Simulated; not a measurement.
# MgO: energies, forces and stress near the listed structure, part 2 of 2

Aim: see how energy, forces, stress and gap of MgO answer to further strains and shifts, swapped elements, distortions that keep the symmetry. Nothing is relaxed unless a step says so.

DFT PBE, scalar-relativistic, plane waves, PAW. The steps go on from the part before.

## Step 6: One element swapped, cell strained: Mg → Ba

File input.yaml:

```yaml
crystal:
  lattice:
    - [4.2021702449, 0.0, 0.0]
    - [-2.1010851225, 3.6391861831, 0.0]
    - [0.0, 0.0, 5.0358398281]
  atoms:
    - { symbol: Ba, position: [0.66666667, 0.33333333, 0.75] }
    - { symbol: Ba, position: [0.33333333, 0.66666667, 0.25] }
    - { symbol: O, position: [0.66666667, 0.33333333, 0.25] }
    - { symbol: O, position: [0.33333333, 0.66666667, 0.75] }
basis:
  ecutwfc: 420
kpoints:
  mp_grid: { grid: [9, 9, 6] }
hamiltonian:
  xc: pbe
scf:
  occupations: { method: gaussian, width: 0.02 }
output:
  forces: true
  stress: true
  eigenvalues: true
```

The program printed, shortened:

```text
Warning: RAYON_NUM_THREADS=1 ignored (pool sized by the plan → 1); use --threads N
[...]
Pseudopotentials: kind: paw
Pseudopotential: Ba, paw, valence charge 10, recommended cutoff 420 eV (normal), Ba.paw
Pseudopotential: O, paw, valence charge 6, recommended cutoff 420 eV (normal), O.paw
Functional definition: PBE
[...]
Crystal: 4 atoms, lattice volume = 77.010 Å³
Basis set: ecut = 420 eV, 1475 PW (Γ), exchange–correlation on 60×60×72 points (8 copies of the dense FFT grid, shifted against one another)
Bands: 20, of which v1, the nominal top of the filled ones, is band 16 counted from 1 (15 counted from 0)
Symmetry: 24 space group operations
Space group: P63/mmc (ITA 194), of the structure as read, at distance tolerance 4.3e-5 Å
k-points: 48 of 486
[...]
SCF iter   1: F=—  HF=-13037.434851 eV  |F-HF|=—  |Δ(HF+E_count)|=         —  Δρ=6.99e-3  dr2=4.31e-2  ethr=1.77e-3  ⟨swp⟩=7.2  Hψ=5652  notcnv=0
[...]
SCF iter   7: F=-13037.428878 eV  HF=-13037.428878 eV  |F-HF|=5.80e-9  |Δ(HF+E_count)|=   1.89e-7  Δρ=1.73e-6  dr2=2.26e-9  ethr=3.13e-10  ⟨swp⟩=7.0  Hψ=5000  notcnv=0
[...]
SCF converged after 7 iterations
Free energy (F): -13037.428878 eV
[...]
E sigma→0 (E₀):  -13037.428878 eV
Fermi energy:    11.291256 eV
[...]
--- Forces (eV/Å), atoms counted from 1 ---
  atom   1  Ba     0.00000000    -0.00000000     0.00000000
  atom   2  Ba     0.00000000     0.00000000     0.00000000
  atom   3  O      0.00000000    -0.00000000     0.00000000
  atom   4  O     -0.00000000     0.00000000     0.00000000
[...]
--- Stress (GPa, compression-positive) ---
       24.605752       0.000000       0.000000
        0.000000      24.605752       0.000000
        0.000000       0.000000      33.401391
  P = ⅓ Tr σ = 27.5376 GPa (275.376 kbar)
--- Band table (eV; the first three rows and the last of 48) ---
  k-point 0: bands = ["-15.6613", "-14.7087", "-6.1530", "-5.3926", "-2.2811", "-0.9552", "-0.9552", "0.0660", "0.0660", "0.5260", "7.5684", "7.5684", "8.5509", "8.5509", "9.1748", "10.6304", "12.5073", "14.6297", "14.6297", "16.4467"]
[...]
```

It took 3 s on 1 thread of an x86-64 CPU, shared host; peak memory 0.4 GiB.

## Step 7: A distortion of lower symmetry

Against the listed cell: strain xx, yy, zz, yz, xz, xy = -1.0, -1.0, +8.0, +0.0, +0.0, +0.0 %; atoms moved by 0.03 Å root mean square, at most 0.03 Å.

File input.yaml:

```yaml
crystal:
  lattice:
    - [3.4519673132, 0.0, 0.0]
    - [-1.7259836566, 2.9894913863, 0.0]
    - [0.0, 0.0, 4.512827663]
  atoms:
    - { symbol: Mg, position: [0.66666667, 0.33333333, 0.7428196017] }
    - { symbol: Mg, position: [0.33333333, 0.66666667, 0.2428196017] }
    - { symbol: O, position: [0.66666667, 0.33333333, 0.2571803983] }
    - { symbol: O, position: [0.33333333, 0.66666667, 0.7571803983] }
basis:
  ecutwfc: 420
kpoints:
  mp_grid: { grid: [9, 9, 6] }
hamiltonian:
  xc: pbe
scf:
  occupations: { method: gaussian, width: 0.02 }
output:
  forces: true
  stress: true
  eigenvalues: true
```

The program printed, shortened:

```text
Warning: RAYON_NUM_THREADS=1 ignored (pool sized by the plan → 1); use --threads N
[...]
[... 4 set-up lines as earlier in the session ...]
[...]
Crystal: 4 atoms, lattice volume = 46.571 Å³
Basis set: ecut = 420 eV, 927 PW (Γ), exchange–correlation on 48×48×64 points (8 copies of the dense FFT grid, shifted against one another)
Bands: 20, of which v1, the nominal top of the filled ones, is band 16 counted from 1 (15 counted from 0)
Symmetry: 12 space group operations
Space group: P63mc (ITA 186), of the structure as read, at distance tolerance 3.6e-5 Å
k-points: 48 of 486 (time reversal used)
[...]
SCF iter   6: F=-4988.048470 eV  HF=-4988.048470 eV  |F-HF|=2.41e-8  |Δ(HF+E_count)|=   2.58e-7  Δρ=1.10e-5  dr2=2.62e-8  ethr=3.13e-10  ⟨swp⟩=3.0  Hψ=4249  notcnv=0
[...]
SCF converged after 6 iterations
Free energy (F): -4988.048470 eV
[...]
E sigma→0 (E₀):  -4988.048470 eV
Fermi energy:    7.248407 eV
[...]
--- Forces (eV/Å), atoms counted from 1 ---
  atom   1  Mg     0.00000000     0.00000000     0.00582725
  atom   2  Mg    -0.00000000     0.00000000     0.00582725
  atom   3  O     -0.00000000     0.00000000    -0.00577640
  atom   4  O      0.00000000     0.00000000    -0.00577640
[...]
--- Stress (GPa, compression-positive) ---
        1.538207       0.000000       0.000000
        0.000000       1.538207      -0.000000
        0.000000       0.000000      -7.360042
  P = ⅓ Tr σ = -1.4279 GPa (-14.279 kbar)
--- Band table (eV; the first three rows and the last of 48) ---
  k-point 0: bands = ["-66.8143", "-66.8070", "-33.6198", "-33.5651", "-33.5620", "-33.5620", "-33.5462", "-33.5462", "-11.0469", "-9.9409", "2.0891", "4.1268", "4.1268", "4.7969", "4.7969", "5.7163", "8.7805", "14.4523", "16.6960", "18.4292"]
[...]
```

Wall time 2 s (1 thread of an x86-64 CPU, shared host); peak memory 0.39 GiB.

## Step 8: A change within a subgroup

Against the listed cell: strain xx, yy, zz, yz, xz, xy = +3.5, +3.5, +2.0, +0.0, +0.0, +0.0 %; atoms moved by 0.06 Å root mean square, at most 0.10 Å.

File input.yaml:

```yaml
crystal:
  lattice:
    - [3.6089240446, 0.0, 0.0]
    - [-1.8044620223, 3.1254199029, 0.0]
    - [0.0, 0.0, 4.2622287506]
  atoms:
    - { symbol: Mg, position: [0.66666667, 0.33333333, 0.7519301184] }
    - { symbol: Mg, position: [0.33333333, 0.66666667, 0.2269645971] }
    - { symbol: O, position: [0.66666667, 0.33333333, 0.2663775137] }
    - { symbol: O, position: [0.33333333, 0.66666667, 0.7547277708] }
basis:
  ecutwfc: 420
kpoints:
  mp_grid: { grid: [9, 9, 6] }
hamiltonian:
  xc: pbe
scf:
  occupations: { method: gaussian, width: 0.02 }
output:
  forces: true
  stress: true
  eigenvalues: true
```

The program printed, shortened:

```text
Warning: RAYON_NUM_THREADS=1 ignored (pool sized by the plan → 1); use --threads N
[...]
[... 4 set-up lines as earlier in the session ...]
[...]
Crystal: 4 atoms, lattice volume = 48.075 Å³
Basis set: ecut = 420 eV, 927 PW (Γ), exchange–correlation on 50×50×60 points (8 copies of the dense FFT grid, shifted against one another)
Bands: 20, of which v1, the nominal top of the filled ones, is band 16 counted from 1 (15 counted from 0)
Symmetry: 6 space group operations
Space group: P3m1 (ITA 156), of the structure as read, at distance tolerance 3.6e-5 Å
k-points: 62 of 486 (time reversal used)
[...]
SCF iter   7: F=-4988.003558 eV  HF=-4988.003558 eV  |F-HF|=5.99e-10  |Δ(HF+E_count)|=   4.58e-8  Δρ=7.17e-6  dr2=1.57e-8  ethr=3.13e-10  ⟨swp⟩=4.0  Hψ=4010  notcnv=0
[...]
SCF converged after 7 iterations
Free energy (F): -4988.003558 eV
[...]
E sigma→0 (E₀):  -4988.003558 eV
Fermi energy:    6.766171 eV
[...]
--- Forces (eV/Å), atoms counted from 1 ---
  atom   1  Mg     0.00000000     0.00000000    -0.30621408
  atom   2  Mg     0.00000000     0.00000000     1.11720861
  atom   3  O      0.00000000     0.00000000    -0.77302028
  atom   4  O      0.00000000     0.00000000    -0.03794552
[...]
--- Stress (GPa, compression-positive) ---
       -6.592354       0.000000       0.000000
        0.000000      -6.592354      -0.000000
        0.000000       0.000000      -2.669721
  P = ⅓ Tr σ = -5.2848 GPa (-52.848 kbar)
--- Band table (eV; the first three rows and the last of 62) ---
  k-point 0: bands = ["-67.2860", "-67.2631", "-34.0520", "-34.0520", "-34.0504", "-34.0222", "-34.0222", "-33.9912", "-11.2731", "-10.0741", "2.0124", "3.7107", "3.7107", "4.6122", "4.6122", "5.2473", "8.2851", "14.1073", "16.9749", "17.1549"]
[...]
```

Wall time 3.2 s (1 thread of an x86-64 CPU, shared host); peak memory 0.39 GiB.

## Step 9: A change within a subgroup

The change: strain xx, yy, zz, yz, xz, xy = -1.0, -1.0, +8.0, +0.0, +0.0, +0.0 %; atoms moved by 0.15 Å root mean square, at most 0.15 Å.

File input.yaml:

```yaml
crystal:
  lattice:
    - [3.4521764959, -0.0015340063, 0.0]
    - [-1.7274167364, 2.9888997081, 0.0]
    - [0.0, 0.0, 4.5120338351]
  atoms:
    - { symbol: Mg, position: [0.6430708985, 0.3569291015, 0.7413265835] }
    - { symbol: Mg, position: [0.3569291015, 0.6430708985, 0.2413265835] }
    - { symbol: O, position: [0.6420639989, 0.3579360011, 0.2586734165] }
    - { symbol: O, position: [0.3579360011, 0.6420639989, 0.7586734165] }
basis:
  ecutwfc: 420
kpoints:
  mp_grid: { grid: [9, 9, 6] }
hamiltonian:
  xc: pbe
scf:
  occupations: { method: gaussian, width: 0.02 }
output:
  forces: true
  stress: true
  eigenvalues: true
  populations: true
```

The program printed, shortened:

```text
Warning: crystal.lattice misses the space group found at crystal.symmetry.tolerance 1.0e-5 in a digit that the deck types, which is why this is a warning: making the lattice exact moves one of its numbers by a whole unit of that number's last typed decimal, or more. The operation that it [...]
Warning: RAYON_NUM_THREADS=1 ignored (pool sized by the plan → 1); use --threads N
[...]
[... 4 set-up lines as earlier in the session ...]
[...]
Crystal: 4 atoms, lattice volume = 46.544 Å³
Basis set: ecut = 420 eV, 911 PW (Γ), exchange–correlation on 48×48×64 points (8 copies of the dense FFT grid, shifted against one another)
Bands: 20, of which v1, the nominal top of the filled ones, is band 16 counted from 1 (15 counted from 0)
Symmetry: 4 space group operations
Space group: Cmc21 (ITA 36), of the structure as read, at distance tolerance 3.6e-5 Å
[...]
SCF converged after 6 iterations
Free energy (F): -4986.835461 eV
[...]
E sigma→0 (E₀):  -4986.835461 eV
Fermi energy:    7.194789 eV
[...]
--- Forces (eV/Å), atoms counted from 1 ---
  atom   1  Mg     4.47087046    -2.58125827    -0.15429195
  atom   2  Mg    -4.47087046     2.58125827    -0.15429195
  atom   3  O      4.58165365    -2.64521897     0.15432800
  atom   4  O     -4.58165365     2.64521897     0.15432800
[...]
--- Stress (GPa, compression-positive) ---
       31.901695     -24.033041      -0.000000
      -24.033041       4.150730       0.000000
       -0.000000       0.000000      -6.241555
  P = ⅓ Tr σ = 9.9370 GPa (99.370 kbar)
--- Band table (eV; the first three rows and the last of 100) ---
  k-point 0: bands = ["-66.7407", "-66.7318", "-33.5376", "-33.5053", "-33.4999", "-33.4999", "-33.4728", "-33.4727", "-11.0973", "-9.9819", "2.0097", "3.8768", "4.4646", "4.7425", "4.8007", "5.6914", "8.6982", "14.3171", "16.4491", "18.1035"]
[...]
--- Löwdin populations: 4 sites ---
  site symbol       q [e]
     0     Mg      8.4571
     1     Mg      8.4571
     2      O      7.4000
     3      O      7.4000
  spilling = 0.008928 (of n_electrons = 32.000000)
```

Wall time 5.3 s (1 thread of an x86-64 CPU, shared host); peak memory 0.42 GiB.

By site:

```csv
atom,Löwdin electrons
Mg1,8.46
Mg2,8.46
O3,7.40
O4,7.40
```

The Löwdin counts miss 0.29 of the 32 electrons, which the atomic orbitals do not span, so they are no charges.

## Step 10: Results

What follows sums up all 2 parts.

```
step                                         case  energy (meV/atom)  pressure (GPa)  largest force (eV/Å)  gap on the mesh (eV)
   2               a distortion of lower symmetry               +0.0             2.6                  0.58                  3.36
   3         a distortion that keeps the symmetry              +21.4            -6.9                  0.00                  3.03
   4              a change within the space group              +42.3            16.2                  0.00                  3.82
   6  one element swapped, cell strained: Mg → Ba                n/a            27.5                  0.00                  1.32
   7               a distortion of lower symmetry              +11.8            -1.4                  0.01                  3.06
   8                   a change within a subgroup              +23.0            -5.3                  1.12                  3.04
   9                   a change within a subgroup             +315.0             9.9                  5.29                  3.01
```

Energies are counted from step 2, with the smearing taken to zero. Other atoms or functionals have another zero of energy (n/a). 

In words: Among the distorted cells of the listed formula and level the largest force, 5.29 eV/Å, comes in step 9, shared by 2 atoms. Among the distorted cells of the listed formula and level the gap runs from 3.01 eV to 3.82 eV.

These are semilocal Kohn-Sham gaps, which aren't the measured quantity. Such gaps usually fall short of the measured ones.
